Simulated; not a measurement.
Geometry optimisation, DFT PBE-D3(BJ), scalar-relativistic, plane waves, PAW.

Input file:

```yaml
crystal:
  lattice:
    - [0.0, 4.203, 4.203]
    - [4.203, 0.0, 4.203]
    - [4.203, 4.203, 0.0]
  atoms:
    - { symbol: Mg, position: [0.0, 0.0, 0.0] }
    - { symbol: O, position: [0.25, 0.25, 0.25] }
    - { symbol: Mg, position: [0.0, 0.0, 0.5] }
    - { symbol: O, position: [0.25, 0.25, 0.75] }
    - { symbol: Mg, position: [0.0, 0.5, 0.0] }
    - { symbol: O, position: [0.25, 0.75, 0.25] }
    - { symbol: Mg, position: [0.0, 0.5, 0.5] }
    - { symbol: O, position: [0.25, 0.75, 0.75] }
    - { symbol: Mg, position: [0.5, 0.0, 0.0] }
    - { symbol: O, position: [0.75, 0.25, 0.25] }
    - { symbol: Mg, position: [0.5, 0.0, 0.5] }
    - { symbol: O, position: [0.75, 0.25, 0.75] }
    - { symbol: Mg, position: [0.5, 0.5, 0.0] }
    - { symbol: O, position: [0.75, 0.75, 0.25] }
    - { symbol: Mg, position: [0.5, 0.5, 0.5] }
    - { symbol: O, position: [0.75, 0.75, 0.75] }
    - { symbol: F, position: [0.618996, 0.6148001, 0.1319722] }
total_charge: -1
basis:
  ecutwfc: 420.0
kpoints:
  mp_grid: { grid: [2, 2, 2] }
hamiltonian:
  xc: pbe
  dispersion: d3bj
  pseudopotentials: { kind: paw, paw: { folder: soft_1 } }
scf:
  occupations: { method: fermi_dirac, width: 0.05 }
  lower_state_search: "off"
relax:
  f_tol: 0.08
  max_steps: 25
  adjacent_minimum: "off"
```

Command:

```bash
$ dft run input.yaml --threads 1 --pin off --max-ram 3072MiB --backend cpu --events-out ev --progress --plain --runs-dir out
```

Question: Where does it end, and by what steps?

Answer: The forces met the threshold. Limits of this set-up: coarse k mesh, a small cell, in which the defect meets its images, charged cell in a uniform background, uncorrected. After 5 steps the energy has fallen by 4.199 eV; O10 moved furthest, 0.24 Å.

```csv
step,energy less start (eV),largest force component (eV/Å),accepted
0,0.0000,6.050,yes
1,-3.7196,1.341,yes
2,-4.1217,0.614,yes
3,-4.1634,0.403,yes
4,-4.1902,0.154,yes
5,-4.1990,0.007,yes
```

```xyz
17
Lattice="0.0000 4.2030 4.2030 4.2030 0.0000 4.2030 4.2030 4.2030 0.0000" Properties=species:S:1:pos:R:3
Mg 0.022 0.023 -0.026
O 2.095 2.096 2.103
Mg 2.078 2.079 -0.026
O 4.208 4.209 2.103
Mg 2.088 0.013 2.110
O 4.337 1.967 4.064
Mg 4.225 2.079 2.120
O 6.298 4.209 4.194
Mg 0.012 2.089 2.110
O 1.966 4.338 4.064
Mg 2.078 4.226 2.120
O 4.208 6.299 4.194
Mg 2.088 2.089 4.186
O 4.337 4.338 6.435
Mg 4.215 4.216 4.186
O 6.169 6.170 6.435
F 3.151 3.153 5.249
```

Whether the end is a true minimum wasn't checked by a vibrational analysis.

Time of the run: 25 s on 1 thread of Arm Neoverse V2 (shared host), peak memory 0.41 GiB.
